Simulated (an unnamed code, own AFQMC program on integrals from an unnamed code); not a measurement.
# GeO (triplet): AFQMC on the coupled-cluster ladder, cc-pVTZ

How near does AFQMC come to the top of the ladder for GeO (triplet)?

Program: unnamed code, Gaussian basis, and an in-house AFQMC program on its integrals; all values are calculated. Level of theory: cc-pVTZ, frozen cores. These are calculated values, not measurements.

The runs, in order: PBE (unrestricted); r2SCAN (unrestricted); PBE0 (unrestricted); CCSD(T) on UHF; B3LYP (unrestricted); wB97M-V (unrestricted); B2PLYP (unrestricted); CCSDT(Q) on UHF; CCSD(T) on UHF; CCSD(T) on UHF; Phaseless AFQMC, CISD trial on UHF; Phaseless AFQMC, single-determinant trial on UHF; Free-projection AFQMC, CISD trial on UHF.

3 further runs of the same task are left out: 3 that didn't finish.

## Step 1: The geometry

The geometry is a PBE0/def2-TZVP stationary point (not a proven minimum). No spin-orbit coupling is included. The filled d shell of Ge may be among the frozen orbitals whatever the setting's name suggests; the logs give the count.

2 atoms, charge 0, spin multiplicity 3.

Atoms are counted from 1 here; the program's logs count them from 0.

Bond lengths: Ge1–O2 1.850 Å.

## Step 2: PBE (unrestricted)

Input file in.yaml:

```yaml
crystal:
  periodic: [false, false, false]
  atoms:
    - {symbol: Ge, position_ang: [0.000000, 0.000000, 0.000000]}
    - {symbol: O, position_ang: [0.000000, 0.000000, 1.850446]}
basis:
  gaussian: {orbitals: cc-pVTZ}
magnetization: {spin_polarized: true, initial_magnetization: 2}
hamiltonian: {xc: {name: PBE}}
output: {orbitals: {seedname: orbitals}}
```

Launch:

```bash
$ dft run in.yaml --threads 1 --pin off --events-out ev --progress --plain --max-ram 8192MiB --backend cpu
```

Output:

```text
Functional definition: PBE
  name "PBE"
  cite "Perdew, Burke & Ernzerhof, Phys. Rev. Lett. 77, 3865 (1996) doi:10.1103/PhysRevLett.77.3865"
  parent pbe
  parameter kappa = 0.804
  parameter beta = 0.06672455060314922
  exchange = pbe_x(kappa = kappa, mu = beta*pi^2/3)
  correlation = pbe_c(beta = beta)
524 factors; their error is unknown
mean field evaluation 1: about -58542.7462 eV, gradient 5.0e1 eV
mean field evaluation 2: about -58340.7036 eV, gradient 1.4e2 eV
mean field evaluation 4: about -58541.9731 eV, gradient 4.6e1 eV
mean field evaluation 8: about -58553.0794 eV, gradient 2.2e-1 eV
mean field evaluation 16: about -58553.0721 eV, gradient 2.9e-4 eV
mean field evaluation 32: about -58552.5121 eV, gradient 8.3e0 eV
mean field evaluation 64: about -58552.7535 eV, gradient 2.5e-6 eV
mean field evaluation 96: about -58552.6469 eV, gradient 6.3e0 eV
mean field -58553.07205164 eV, -2151.7857091999 hartree, gradient 1.3e-5 eV, S^2 2.006003; 11 other end points of the search recorded, 0 dependent functions left out
reference -58553.07207964 eV, -2151.7857102290 hartree; 21, 19 occupied and 52, 54 virtual orbitals, 524 factors
Total energy: -58553.07207964 eV, -2151.7857102290 hartree
```

It took 8 s on 1 thread of AMD EPYC 7R13 (Zen 3), shared host; peak memory 0.72 GiB.

From the report: ⟨S²⟩ of the determinant 2.006 (pure triplet: 2.00).

## Step 3: r2SCAN (unrestricted)

Edit in.yaml of step 2 so:

```diff
@@ -8,3 +8,2 @@
 magnetization: {spin_polarized: true, initial_magnetization: 2}
-hamiltonian: {xc: {name: PBE}}
-output: {orbitals: {seedname: orbitals}}
+hamiltonian: {xc: {name: r2SCAN}}
```

The command is unchanged.

Output, shortened:

```text
Functional definition: r2SCAN
  name "r2SCAN"
  cite "Furness, Kaplan, Ning, Perdew & Sun, J. Phys. Chem. Lett. 11, 8208 (2020) doi:10.1021/acs.jpclett.0c02405"
  cite "Furness, Kaplan, Ning, Perdew & Sun, J. Phys. Chem. Lett. 11, 9248 (2020) doi:10.1021/acs.jpclett.0c03077"
  parent r2scan
[...]
524 factors; their error is unknown
[...]
mean field -58562.46777649 eV, -2152.1309957195 hartree, gradient 2.1e-5 eV, S^2 2.013952; 10 other end points of the search recorded, 0 dependent functions left out
reference -58562.46778716 eV, -2152.1309961119 hartree; 21, 19 occupied and 52, 54 virtual orbitals, 524 factors
Total energy: -58562.46778716 eV, -2152.1309961119 hartree
```

Run time: 16 s. Hardware: 1 thread of AMD EPYC 7R13 (Zen 3), shared host; peak memory 0.72 GiB.

From the report: ⟨S²⟩ of the determinant 2.014 (pure triplet: 2.00).

## Step 4: PBE0 (unrestricted)

Edit in.yaml of step 3 so:

```diff
@@ -8,2 +8,3 @@
 magnetization: {spin_polarized: true, initial_magnetization: 2}
-hamiltonian: {xc: {name: r2SCAN}}
+hamiltonian: {xc: {name: PBE0}}
+output: {orbitals: {seedname: orbitals}}
```

Launched as before.

Output, shortened:

```text
Functional definition: PBE0
  name "PBE0"
  cite "Adamo & Barone, J. Chem. Phys. 110, 6158 (1999) doi:10.1063/1.478522"
  cite "Perdew, Burke & Ernzerhof, Phys. Rev. Lett. 77, 3865 (1996) doi:10.1103/PhysRevLett.77.3865"
  parent pbe
[...]
468 factors; integrals over basis functions are off by at most 1.3e-3 eV
[...]
mean field -58554.41600091 eV, -2151.8350984246 hartree, gradient 3.5e-6 eV, S^2 2.009163; 4 other end points of the search recorded, 0 dependent functions left out
reference -58554.41602205 eV, -2151.8350992015 hartree; 21, 19 occupied and 52, 54 virtual orbitals, 468 factors
Total energy: -58554.41602205 eV, -2151.8350992015 hartree
```

It took 5.5 s on 1 thread of AMD EPYC 7R13 (Zen 3), shared host; peak memory 0.72 GiB.

From the report: ⟨S²⟩ of the determinant 2.009 (pure triplet: 2.00).

## Step 5: CCSD(T) on UHF

Edit in.yaml of step 4 so:

```diff
@@ -8,3 +8,2 @@
 magnetization: {spin_polarized: true, initial_magnetization: 2}
-hamiltonian: {xc: {name: PBE0}}
-output: {orbitals: {seedname: orbitals}}
+correlation: {method: ccsd_t, electrons: outside_noble_gas, hamiltonian_folder: ham}
```

Launch:

```bash
$ dft run in.yaml --threads 1 --pin off --events-out ev --progress --plain --max-ram 24576MiB --backend cuda --devices 0, --max-vram 18GiB
```

Output, shortened:

```text
Functional definition: HF
  name "HF"
  cite "Fock, Z. Phys. 61, 126 (1930) doi:10.1007/BF01340294"
  parent pbe
[...]
468 factors; integrals over basis functions are off by at most 1.3e-3 eV
[...]
mean field -58510.77964086 eV, -2150.2314917709 hartree, gradient 2.4e-6 eV, S^2 2.032952; 17 other end points of the search recorded, 0 dependent functions left out
determinant -58510.77964086 eV, -2150.2314917709 hartree, with singles and doubles -58518.33946970 eV, -2150.5093103564 hartree
determinant -58510.51157526 eV, -2150.2216405416 hartree, with singles and doubles -58518.06688560 eV, -2150.4992930756 hartree
determinant -58509.62445655 eV, -2150.1890395303 hartree, with singles and doubles -58517.62660660 eV, -2150.4831131207 hartree
determinant -58508.58574569 eV, -2150.1508676103 hartree, with singles and doubles -58516.83812903 eV, -2150.4541371044 hartree
determinant -58510.77964086 eV, -2150.2314917709 hartree, with singles and doubles -58518.31028944 eV, -2150.5082380017 hartree
determinant -58510.51157526 eV, -2150.2216405416 hartree, with singles and doubles -58518.03442537 eV, -2150.4981001838 hartree
15 core orbitals not correlated: weight in the atoms' cores, before any rotation towards them, 0.996 or more for the frozen orbitals, at most 0.007 for the correlated occupied ones
reference -58510.77964086 eV, -2150.2314917709 hartree; 6, 4 occupied and 52, 54 virtual orbitals, 468 factors
second order -6.90455996 eV of doubles, -0.00000000 eV of singles
cycle   1  -7.53064936 eV  change   -7.8e-7 eV  update   2.5e-6
perturbative correction -0.28616220 eV, -0.0105162670 hartree
Total energy: -58518.59645242 eV, -2150.5187542972 hartree
```

It took 37 s on 1 × NVIDIA H100 80GB HBM3 with 1 thread of AMD EPYC 7R13 (Zen 3), shared host; peak host memory 0.8 GiB.

From the report: ⟨S²⟩ of the determinant 2.033 (pure triplet: 2.00); correlation -7.8168 eV; T1 0.023; largest double amplitude 0.06.

This run also writes the integrals to the folder ham.

## Step 6: B3LYP (unrestricted)

Edit in.yaml of step 5 so:

```diff
@@ -8,2 +8,2 @@
 magnetization: {spin_polarized: true, initial_magnetization: 2}
-correlation: {method: ccsd_t, electrons: outside_noble_gas, hamiltonian_folder: ham}
+hamiltonian: {xc: {name: B3LYP}}
```

Launch:

```bash
$ dft run in.yaml --threads 1 --pin off --events-out ev --progress --plain --max-ram 8192MiB --backend cpu
```

Output, shortened:

```text
Functional definition: B3LYP
  name "B3LYP"
  cite "Stephens, Devlin, Chabalowski & Frisch, J. Phys. Chem. 98, 11623 (1994) doi:10.1021/j100096a001"
  cite "Becke, Phys. Rev. A 38, 3098 (1988) doi:10.1103/PhysRevA.38.3098"
  cite "Lee, Yang & Parr, Phys. Rev. B 37, 785 (1988) doi:10.1103/PhysRevB.37.785"
  cite "Vosko, Wilk & Nusair, Can. J. Phys. 58, 1200 (1980) doi:10.1139/p80-159"
[...]
468 factors; integrals over basis functions are off by at most 1.3e-3 eV
[...]
mean field -58565.06138763 eV, -2152.2263091709 hartree, gradient 6.2e-6 eV, S^2 2.007595; 7 other end points of the search recorded, 0 dependent functions left out
reference -58565.06155218 eV, -2152.2263152181 hartree; 21, 19 occupied and 52, 54 virtual orbitals, 468 factors
Total energy: -58565.06155218 eV, -2152.2263152181 hartree
```

It took 7.5 s on 1 thread of AMD EPYC 7R13 (Zen 3), shared host; peak memory 0.72 GiB.

From the report: ⟨S²⟩ of the determinant 2.008 (pure triplet: 2.00).

## Step 7: wB97M-V (unrestricted)

Edit in.yaml of step 6 so:

```diff
@@ -8,2 +8,3 @@
 magnetization: {spin_polarized: true, initial_magnetization: 2}
-hamiltonian: {xc: {name: B3LYP}}
+hamiltonian: {xc: {name: wB97M-V}}
+output: {orbitals: {seedname: orbitals}}
```

Launched as before.

Output, shortened:

```text
Functional definition: wB97M-V
  name "wB97M-V"
  cite "Mardirossian & Head-Gordon, J. Chem. Phys. 144, 214110 (2016) doi:10.1063/1.4952647"
  cite "Becke, J. Chem. Phys. 107, 8554 (1997) doi:10.1063/1.475007"
  cite "Vydrov & Van Voorhis, J. Chem. Phys. 133, 244103 (2010) doi:10.1063/1.3521275"
  # Of w^i u^j: cxij and so on, Table III.
[...]
  gx(w, u) = 1 - cx + cx01*u + cx10*w
  gss(w, u) = css00 + css04*u^4 + css10*w + css20*w^2 + css43*w^4*u^3
  gos(w, u) = cos00 + cos10*w + (cos20 + cos21*u)*w^2 + (cos60 + cos61*u)*w^6
[...]
      + integral(e_c_pw_mod_opposite_spin*gos(b97_w_opposite, b97_u_opposite)) + vv10(b, c)
468 factors; integrals over basis functions are off by at most 1.3e-3 eV
98 factors; integrals over basis functions are off by at most 1.2e-4 eV
[...]
mean field -58560.14705250 eV, -2152.0457106860 hartree, gradient 1.1e-5 eV, S^2 2.008151; 4 other end points of the search recorded, 0 dependent functions left out
reference -58560.14708148 eV, -2152.0457117510 hartree; 21, 19 occupied and 52, 54 virtual orbitals, 468 factors
Total energy: -58560.14708148 eV, -2152.0457117510 hartree
```

It took 19 s on 1 thread of AMD EPYC 7R13 (Zen 3), shared host; peak memory 0.72 GiB.

From the report: ⟨S²⟩ of the determinant 2.008 (pure triplet: 2.00).

## Step 8: B2PLYP (unrestricted)

Edit in.yaml of step 7 so:

```diff
@@ -8,3 +8,3 @@
 magnetization: {spin_polarized: true, initial_magnetization: 2}
-hamiltonian: {xc: {name: wB97M-V}}
-output: {orbitals: {seedname: orbitals}}
+hamiltonian: {xc: {name: B2PLYP}}
+correlation: {electrons: outside_noble_gas}
```

Same command.

Output, shortened:

```text
Functional definition: B2PLYP
  name "B2PLYP"
  cite "Grimme, J. Chem. Phys. 124, 034108 (2006) doi:10.1063/1.2148954"
  cite "Becke, Phys. Rev. A 38, 3098 (1988) doi:10.1103/PhysRevA.38.3098"
  cite "Lee, Yang & Parr, Phys. Rev. B 37, 785 (1988) doi:10.1103/PhysRevB.37.785"
[...]
468 factors; integrals over basis functions are off by at most 1.3e-3 eV
[...]
mean field -58549.00823093 eV, -2151.6363665434 hartree, gradient 1.5e-6 eV, S^2 2.013901; 8 other end points of the search recorded, 0 dependent functions left out
15 core orbitals not correlated: weight in the atoms' cores, before any rotation towards them, 0.995 or more for the frozen orbitals, at most 0.009 for the correlated occupied ones
reference -58549.00833500 eV, -2151.6363703680 hartree; 6, 4 occupied and 52, 54 virtual orbitals, 468 factors
second order -8.56131728 eV of doubles, -0.00000000 eV of singles
Total energy: -58551.31989067 eV, -2151.7213184719 hartree
```

It took 9 s on 1 thread of AMD EPYC 7R13 (Zen 3), shared host; peak memory 0.72 GiB.

From the report: ⟨S²⟩ of the determinant 2.014 (pure triplet: 2.00).

## Step 9: CCSDT(Q) on UHF

Edit in.yaml of step 8 so:

```diff
@@ -8,3 +8,2 @@
 magnetization: {spin_polarized: true, initial_magnetization: 2}
-hamiltonian: {xc: {name: B2PLYP}}
-correlation: {electrons: outside_noble_gas}
+correlation: {method: ccsdt_q, electrons: outside_noble_gas}
```

Launch:

```bash
$ dft run in.yaml --threads 1 --pin off --events-out ev --progress --plain --max-ram 24576MiB --backend cuda --devices 0, --max-vram 18GiB
```

Output, shortened:

```text
Functional definition: HF
  name "HF"
  cite "Fock, Z. Phys. 61, 126 (1930) doi:10.1007/BF01340294"
  parent pbe
[...]
820 factors; integrals over basis functions are off by at most 2.3e-7 eV
[...]
mean field -58510.77973083 eV, -2150.2314950771 hartree, gradient 2.2e-6 eV, S^2 2.032952; 17 other end points of the search recorded, 0 dependent functions left out
determinant -58510.77973083 eV, -2150.2314950771 hartree, with singles and doubles -58518.33957631 eV, -2150.5093142741 hartree
determinant -58510.51166943 eV, -2150.2216440024 hartree, with singles and doubles -58518.06699258 eV, -2150.4992970069 hartree
determinant -58509.62454435 eV, -2150.1890427568 hartree, with singles and doubles -58517.62670705 eV, -2150.4831168120 hartree
determinant -58508.58583447 eV, -2150.1508708730 hartree, with singles and doubles -58516.83821711 eV, -2150.4541403412 hartree
determinant -58510.77973083 eV, -2150.2314950771 hartree, with singles and doubles -58518.31038225 eV, -2150.5082414124 hartree
determinant -58510.51166943 eV, -2150.2216440024 hartree, with singles and doubles -58518.03451997 eV, -2150.4981036605 hartree
15 core orbitals not correlated: weight in the atoms' cores, before any rotation towards them, 0.996 or more for the frozen orbitals, at most 0.007 for the correlated occupied ones
reference -58510.77973083 eV, -2150.2314950771 hartree; 6, 4 occupied and 52, 54 virtual orbitals, 820 factors
second order -6.90458015 eV of doubles, -0.00000000 eV of singles
cycle   1  -7.21273958 eV  change   -3.1e-1 eV  update   9.2e-2
[...]
cycle  10  -7.91433530 eV  change   -4.8e-7 eV  update   1.3e-7
perturbative correction -0.06788405 eV, -0.0024946930 hartree
Total energy: -58518.76195018 eV, -2150.5248362277 hartree
```

It took 42 s on 1 × NVIDIA H100 80GB HBM3 with 1 thread of AMD EPYC 7R13 (Zen 3), shared host; peak host memory 0.88 GiB.

From the report: ⟨S²⟩ of the determinant 2.033 (pure triplet: 2.00); correlation -7.9822 eV; T1 0.027; largest double amplitude 0.32.

[end of part 1 of 2]
